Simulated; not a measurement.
# C4H11GaO: single points with varied inputs, part 2 of 2

Gaussian basis; the settings change from run to run. Earlier steps stand in the parts before.

**6. PBE/def2-SVP**

Options: multiplicity 3, a grid of angular degree 47, a point charge of 2.00 e beside it.

Contents of in.yaml:

```yaml
crystal:
  periodic: [false, false, false]
  atoms:
    - {symbol: C, position_ang: [-0.719251, -0.733705, 1.073211]}
    - {symbol: C, position_ang: [0.280275, 0.003744, 0.189960]}
    - {symbol: C, position_ang: [1.511114, 0.388366, 0.998005]}
    - {symbol: C, position_ang: [0.680819, -0.864754, -0.996762]}
    - {symbol: O, position_ang: [-0.285620, 1.221707, -0.269590]}
    - {symbol: Ga, position_ang: [-1.745514, 1.424773, -1.272773]}
    - {symbol: H, position_ang: [-1.606707, -1.016654, 0.499696]}
    - {symbol: H, position_ang: [-0.284101, -1.646602, 1.487181]}
    - {symbol: H, position_ang: [-1.029079, -0.093608, 1.902547]}
    - {symbol: H, position_ang: [2.214120, 0.938889, 0.369701]}
    - {symbol: H, position_ang: [2.015385, -0.496169, 1.394863]}
    - {symbol: H, position_ang: [1.224827, 1.031310, 1.832697]}
    - {symbol: H, position_ang: [1.369868, -0.318036, -1.644716]}
    - {symbol: H, position_ang: [-0.198383, -1.148917, -1.582242]}
    - {symbol: H, position_ang: [1.173599, -1.782787, -0.667374]}
    - {symbol: H, position_ang: [-2.552626, 0.169993, -1.744015]}
    - {symbol: H, position_ang: [-2.048745, 2.922421, -1.570389]}
basis:
  gaussian: {orbitals: def2-SVP, final_grid: {core_spheres: 20, valence_spheres: 16, degree: 47}, point_charges: [{charge: 2.00, position_ang: [5.340, -0.068, 0.925]}]}
magnetization: {spin_polarized: true, initial_magnetization: 2}
hamiltonian: {xc: {name: PBE}}
```

The run is started by

```console
$ dft run in.yaml --threads 4 --pin off --events-out ev --progress --plain --max-ram 11315MiB
```

The program printed, cut to the lines that bear on the results:

```text
Functional definition: PBE
  name "PBE"
  cite "Perdew, Burke & Ernzerhof, Phys. Rev. Lett. 77, 3865 (1996) doi:10.1103/PhysRevLett.77.3865"
  parent pbe
[...]
1768 factors; their error is unknown
[...]
mean field -58720.80172155 eV, -2157.9496608781 hartree, gradient 6.1e-6 eV, S^2 2.002877; 8 other end points of the search recorded, 0 dependent functions left out
reference -58720.80176992 eV, -2157.9496626554 hartree; 38, 36 occupied and 119, 121 virtual orbitals, 1768 factors
Total energy: -58720.80176992 eV, -2157.9496626554 hartree
```

It took 22 s on 4 threads of Arm Neoverse V2, shared host; peak memory 0.59 GiB.

⟨S²⟩ 2.003.

**7. RPBE/def2-mTZVP**

Set apart from the defaults: coordinates scaled by 0.96, a grid of angular degree 23, D3(BJ) with three-body dispersion.

Contents of in.yaml:

```yaml
crystal:
  periodic: [false, false, false]
  atoms:
    - {symbol: C, position_ang: [-0.690481, -0.704357, 1.030282]}
    - {symbol: C, position_ang: [0.269064, 0.003594, 0.182362]}
    - {symbol: C, position_ang: [1.450670, 0.372831, 0.958084]}
    - {symbol: C, position_ang: [0.653587, -0.830164, -0.956891]}
    - {symbol: O, position_ang: [-0.274195, 1.172839, -0.258807]}
    - {symbol: Ga, position_ang: [-1.675694, 1.367782, -1.221862]}
    - {symbol: H, position_ang: [-1.542438, -0.975988, 0.479708]}
    - {symbol: H, position_ang: [-0.272737, -1.580738, 1.427694]}
    - {symbol: H, position_ang: [-0.987916, -0.089864, 1.826445]}
    - {symbol: H, position_ang: [2.125555, 0.901333, 0.354913]}
    - {symbol: H, position_ang: [1.934769, -0.476322, 1.339069]}
    - {symbol: H, position_ang: [1.175834, 0.990058, 1.759389]}
    - {symbol: H, position_ang: [1.315073, -0.305315, -1.578928]}
    - {symbol: H, position_ang: [-0.190448, -1.102961, -1.518952]}
    - {symbol: H, position_ang: [1.126655, -1.711476, -0.640679]}
    - {symbol: H, position_ang: [-2.450521, 0.163193, -1.674255]}
    - {symbol: H, position_ang: [-1.966795, 2.805524, -1.507573]}
basis:
  gaussian: {orbitals: def2-mTZVP, final_grid: {core_spheres: 8, valence_spheres: 7, degree: 23}}
hamiltonian: {xc: {name: RPBE}, dispersion: d3bjatm}
```

Launched as before.

The program printed:

```text
Functional definition: RPBE
  name "RPBE"
  cite "Hammer, Hansen & Nørskov, Phys. Rev. B 59, 7413 (1999) doi:10.1103/PhysRevB.59.7413"
  cite "Perdew, Burke & Ernzerhof, Phys. Rev. Lett. 77, 3865 (1996) doi:10.1103/PhysRevLett.77.3865"
  parameter kappa = 0.804
  parameter beta = 0.06672455060314922
  exchange = rpbe_x(kappa = kappa, mu = beta*pi^2/3)
  correlation = pbe_c(beta = beta)
1747 factors; their error is unknown
mean field evaluation 1: about -58728.4193 eV, gradient 1.1e2 eV
mean field evaluation 2: about -58587.5583 eV, gradient 2.5e2 eV
mean field evaluation 4: about -58750.7198 eV, gradient 2.3e1 eV
mean field evaluation 8: about -58751.6131 eV, gradient 1.9e-1 eV
mean field evaluation 16: about -58751.5050 eV, gradient 4.3e-4 eV
mean field -58751.50499913 eV, -2159.0779855175 hartree, gradient 7.7e-5 eV, S^2 0.000000; 0 other end points of the search recorded, 0 dependent functions left out
reference -58751.50504365 eV, -2159.0779871538 hartree; 37, 37 occupied and 132, 132 virtual orbitals, 1747 factors
Total energy: -58753.42739520 eV, -2159.1486322702 hartree
```

Run time: 1.2 s. Hardware: 4 threads of Arm Neoverse V2, shared host.

**8. BLYP/def2-TZVP**

Set apart from the defaults: coordinates scaled by 0.92, high accuracy.

Contents of in.yaml:

```yaml
crystal:
  periodic: [false, false, false]
  atoms:
    - {symbol: C, position_ang: [-0.661711, -0.675009, 0.987354]}
    - {symbol: C, position_ang: [0.257853, 0.003444, 0.174763]}
    - {symbol: C, position_ang: [1.390225, 0.357297, 0.918164]}
    - {symbol: C, position_ang: [0.626354, -0.795574, -0.917021]}
    - {symbol: O, position_ang: [-0.262770, 1.123971, -0.248023]}
    - {symbol: Ga, position_ang: [-1.605873, 1.310791, -1.170951]}
    - {symbol: H, position_ang: [-1.478170, -0.935322, 0.459720]}
    - {symbol: H, position_ang: [-0.261373, -1.514874, 1.368207]}
    - {symbol: H, position_ang: [-0.946753, -0.086119, 1.750343]}
    - {symbol: H, position_ang: [2.036990, 0.863778, 0.340125]}
    - {symbol: H, position_ang: [1.854154, -0.456475, 1.283274]}
    - {symbol: H, position_ang: [1.126840, 0.948805, 1.686081]}
    - {symbol: H, position_ang: [1.260278, -0.292593, -1.513139]}
    - {symbol: H, position_ang: [-0.182513, -1.057004, -1.455662]}
    - {symbol: H, position_ang: [1.079711, -1.640164, -0.613984]}
    - {symbol: H, position_ang: [-2.348416, 0.156393, -1.604494]}
    - {symbol: H, position_ang: [-1.884845, 2.688627, -1.444758]}
basis:
  gaussian: {orbitals: def2-TZVP}
hamiltonian: {xc: {name: BLYP}}
accuracy: high
```

The command is unchanged.

The program printed:

```text
Functional definition: BLYP
  name "BLYP"
  cite "Becke, Phys. Rev. A 38, 3098 (1988) doi:10.1103/PhysRevA.38.3098"
  cite "Lee, Yang & Parr, Phys. Rev. B 37, 785 (1988) doi:10.1103/PhysRevB.37.785"
  parameter beta = 0.0042
  parameter a = 0.04918
  parameter b = 0.132
  parameter c = 0.2533
  parameter d = 0.349
  exchange = b88_x(beta = beta)
  correlation = lyp_c(a = a, b = b, c = c, d = d)
4996 factors; integrals over basis functions are off by at most 7.4e-9 eV
mean field evaluation 1: about -58720.1721 eV, gradient 1.2e2 eV
mean field evaluation 2: about -58515.3038 eV, gradient 3.0e2 eV
mean field evaluation 4: about -58748.7377 eV, gradient 3.2e1 eV
mean field evaluation 8: about -58750.3630 eV, gradient 5.8e-1 eV
mean field evaluation 16: about -58750.3449 eV, gradient 2.7e-4 eV
mean field -58750.34487573 eV, -2159.0353517692 hartree, gradient 2.1e-8 eV, S^2 0.000000; 0 other end points of the search recorded, 0 dependent functions left out
reference -58750.34494289 eV, -2159.0353542372 hartree; 37, 37 occupied and 232, 232 virtual orbitals, 4996 factors
Total energy: -58750.34494289 eV, -2159.0353542372 hartree
```

Run time: 19 s. Hardware: 4 threads of Arm Neoverse V2, shared host; peak memory 2.2 GiB.

**9. r2SCANh/def2-TZVPP**

This run has charge -1, multiplicity 2, finite nuclei, D4 dispersion, the search for lower states set to off.

Contents of in.yaml:

```yaml
crystal:
  periodic: [false, false, false]
  atoms:
    - {symbol: C, position_ang: [-0.719251, -0.733705, 1.073211]}
    - {symbol: C, position_ang: [0.280275, 0.003744, 0.189960]}
    - {symbol: C, position_ang: [1.511114, 0.388366, 0.998005]}
    - {symbol: C, position_ang: [0.680819, -0.864754, -0.996762]}
    - {symbol: O, position_ang: [-0.285620, 1.221707, -0.269590]}
    - {symbol: Ga, position_ang: [-1.745514, 1.424773, -1.272773]}
    - {symbol: H, position_ang: [-1.606707, -1.016654, 0.499696]}
    - {symbol: H, position_ang: [-0.284101, -1.646602, 1.487181]}
    - {symbol: H, position_ang: [-1.029079, -0.093608, 1.902547]}
    - {symbol: H, position_ang: [2.214120, 0.938889, 0.369701]}
    - {symbol: H, position_ang: [2.015385, -0.496169, 1.394863]}
    - {symbol: H, position_ang: [1.224827, 1.031310, 1.832697]}
    - {symbol: H, position_ang: [1.369868, -0.318036, -1.644716]}
    - {symbol: H, position_ang: [-0.198383, -1.148917, -1.582242]}
    - {symbol: H, position_ang: [1.173599, -1.782787, -0.667374]}
    - {symbol: H, position_ang: [-2.552626, 0.169993, -1.744015]}
    - {symbol: H, position_ang: [-2.048745, 2.922421, -1.570389]}
basis:
  gaussian: {orbitals: def2-TZVPP, nuclear_model: gaussian}
total_charge: -1
magnetization: {spin_polarized: true, initial_magnetization: 1}
hamiltonian: {xc: {name: r2SCANh}, dispersion: d4}
scf: {lower_state_search: off}
output: {forces: true}
```

The command is unchanged.

The program printed, cut to the lines that bear on the results:

```text
Functional definition: r2SCANh
  name "r2SCANh"
  cite "Bursch, Neugebauer, Ehlert & Grimme, J. Chem. Phys. 156, 134105 (2022) doi:10.1063/5.0086040"
  cite "Furness, Kaplan, Ning, Perdew & Sun, J. Phys. Chem. Lett. 11, 8208 (2020) doi:10.1021/acs.jpclett.0c02405"
  cite "Furness, Kaplan, Ning, Perdew & Sun, J. Phys. Chem. Lett. 11, 9248 (2020) doi:10.1021/acs.jpclett.0c03077"
  parent r2scan
[...]
1911 factors; their error is unknown
[...]
mean field -58750.60731994 eV, -2159.0449964159 hartree, gradient 2.7e-6 eV, S^2 0.757303; 0 other end points of the search recorded, 0 dependent functions left out
[...]
reference -58750.60733692 eV, -2159.0449970399 hartree; 38, 37 occupied and 319, 320 virtual orbitals, 1911 factors
Total energy: -58750.73700942 eV, -2159.0497624165 hartree
Atom 0 at    -0.719251    -0.733705     1.073211 Å, force    -0.070382    -0.243420     0.121605 eV/Å
[...]
Atom 9 at     2.214120     0.938889     0.369701 Å, force    -0.061501    -0.010593    -0.000318 eV/Å
Atom 10 at     2.015385    -0.496169     1.394863 Å, force     0.052715    -0.022232     0.037192 eV/Å
Atom 11 at     1.224827     1.031310     1.832697 Å, force    -0.024051    -0.013976    -0.055789 eV/Å
Atom 12 at     1.369868    -0.318036    -1.644716 Å, force    -0.102708     0.006688     0.019138 eV/Å
Atom 13 at    -0.198383    -1.148917    -1.582242 Å, force     0.081622     0.161756     0.039588 eV/Å
Atom 14 at     1.173599    -1.782787    -0.667374 Å, force     0.065513    -0.069571     0.044455 eV/Å
Atom 15 at    -2.552626     0.169993    -1.744015 Å, force     0.004845    -0.097169     0.008977 eV/Å
Atom 16 at    -2.048745     2.922421    -1.570389 Å, force     0.017864     0.074997     0.007389 eV/Å
Dipole moment:     0.824381    -0.741123     0.605117 e Å
Checks for a lower state left out: stability, starts, cluster_reference, orbital_swaps, neighbouring_geometries, increment
```

Wall time 19 s (4 threads of Arm Neoverse V2, shared host); peak memory 1.7 GiB.

Largest force 2.241 eV/Å, ⟨S²⟩ 0.757.

**10. B97/aug-pcseg-2**

in.yaml: that of step 9 with these lines changed.

```diff
@@ -21,7 +21,3 @@
 basis:
-  gaussian: {orbitals: def2-TZVPP, nuclear_model: gaussian}
-total_charge: -1
-magnetization: {spin_polarized: true, initial_magnetization: 1}
-hamiltonian: {xc: {name: r2SCANh}, dispersion: d4}
-scf: {lower_state_search: off}
-output: {forces: true}
+  gaussian: {orbitals: aug-pcseg-2}
+hamiltonian: {xc: {name: B97}}
```

Same command.

The program printed, cut to the lines that bear on the results:

```text
Functional definition: B97
  name "B97"
  cite "Becke, J. Chem. Phys. 107, 8554 (1997) doi:10.1063/1.475007"
[...]
      + integral(e_c_pw_opposite_spin*poly(b97_u_opposite, cos0, cos1, cos2))
2151 factors; their error is unknown
[...]
mean field -58752.02942033 eV, -2159.0972576412 hartree, gradient 1.3e-5 eV, S^2 0.000000; 0 other end points of the search recorded, 0 dependent functions left out
reference -58752.02947167 eV, -2159.0972595279 hartree; 37, 37 occupied and 505, 505 virtual orbitals, 2151 factors
Total energy: -58752.02947167 eV, -2159.0972595279 hartree
```

Wall time 29 s (4 threads of Arm Neoverse V2, shared host); peak memory 2.1 GiB.

**11. All runs side by side**

```tsv
level	charge	multiplicity	geometry	functions	energy (eV)	time
CAM-B3LYP/x2c-TZVPPall	0	1	shaken	357	-59276.427	13 s
RPBE/def2-SVPD	0	3	relaxed	229	-58737.144	36 s
wB97X/def2-SVPD	0	1	shaken	229	-58737.860	45 s
PBE-QIDH/STO-3G	0	1	relaxed, point charge	54	-58434.021	3.9 s
PBE/def2-SVP	0	3	relaxed, point charge	157	-58720.802	22 s
RPBE/def2-mTZVP	0	1	scaled	169	-58753.427	1.2 s
BLYP/def2-TZVP	0	1	scaled	269	-58750.345	19 s
r2SCANh/def2-TZVPP	-1	2	relaxed	357	-58750.737	19 s
B97/aug-pcseg-2	0	1	relaxed	542	-58752.029	29 s
```

**12. Results**

What follows sums up all 2 parts.

| quantity | value |
| --- | --- |
| runs | 9 |
| quickest | RPBE/def2-mTZVP, 1.2 s |
| slowest | wB97X/def2-SVPD, 45 s |

In words: The runs differ in state or geometry as well as level, so their energies can't be set against each other. wB97X/def2-SVPD took 37 times as long as RPBE/def2-mTZVP. The jobs differ in tasks and options as well as level.
